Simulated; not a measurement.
# Zr2BN: equation of state with r2SCAN

Zr2BN:

```
CELL_PARAMETERS angstrom
1.66778 0.96289 5.53544
-1.66778 0.96289 5.53544
0.00000 -1.92579 5.53544
ATOMIC_POSITIONS crystal
Zr 0.74754 0.74754 0.74754
Zr 0.25246 0.25246 0.25246
N 0.00000 0.00000 0.00000
B 0.50000 0.50000 0.50000
```

The cell comes from a database or a generator and needn't be the stable form of this composition.

| Item | Value |
| --- | --- |
| Program | unnamed code |
| Task | equation of state |
| Functional | r2SCAN |
| Potentials or basis | all-electron LAPW, scalar-relativistic |
| Basis error allowed | 0.002 eV/atom |
| k mesh | 9 × 9 × 9 |
| Occupations | fermi-dirac, width 0.05 eV |
| Spin | no spin polarisation |

```json
{"Equilibrium volume": "13.33 Å³/atom", "Bulk modulus at fixed shape and positions": "208 GPa", "Pressure derivative of the bulk modulus": "4.1"}
```

Energy against volume, from the lowest point:
| volume (Å³/atom) | energy (meV/atom) |
| --- | --- |
| 12.534 | 34.26 |
| 12.801 | 14.61 |
| 13.067 | 3.47 |
| 13.334 | 0.00 |
| 13.601 | 3.46 |
| 13.867 | 13.21 |
| 14.134 | 28.61 |

All runs of the series together: 3.5 min on 2 threads of Arm Neoverse V2, with other jobs on the host.

Caveat: the cell was scaled at fixed shape and fractional positions, which overstates the stiffness of a crystal with free parameters, most of all of layers and chains.
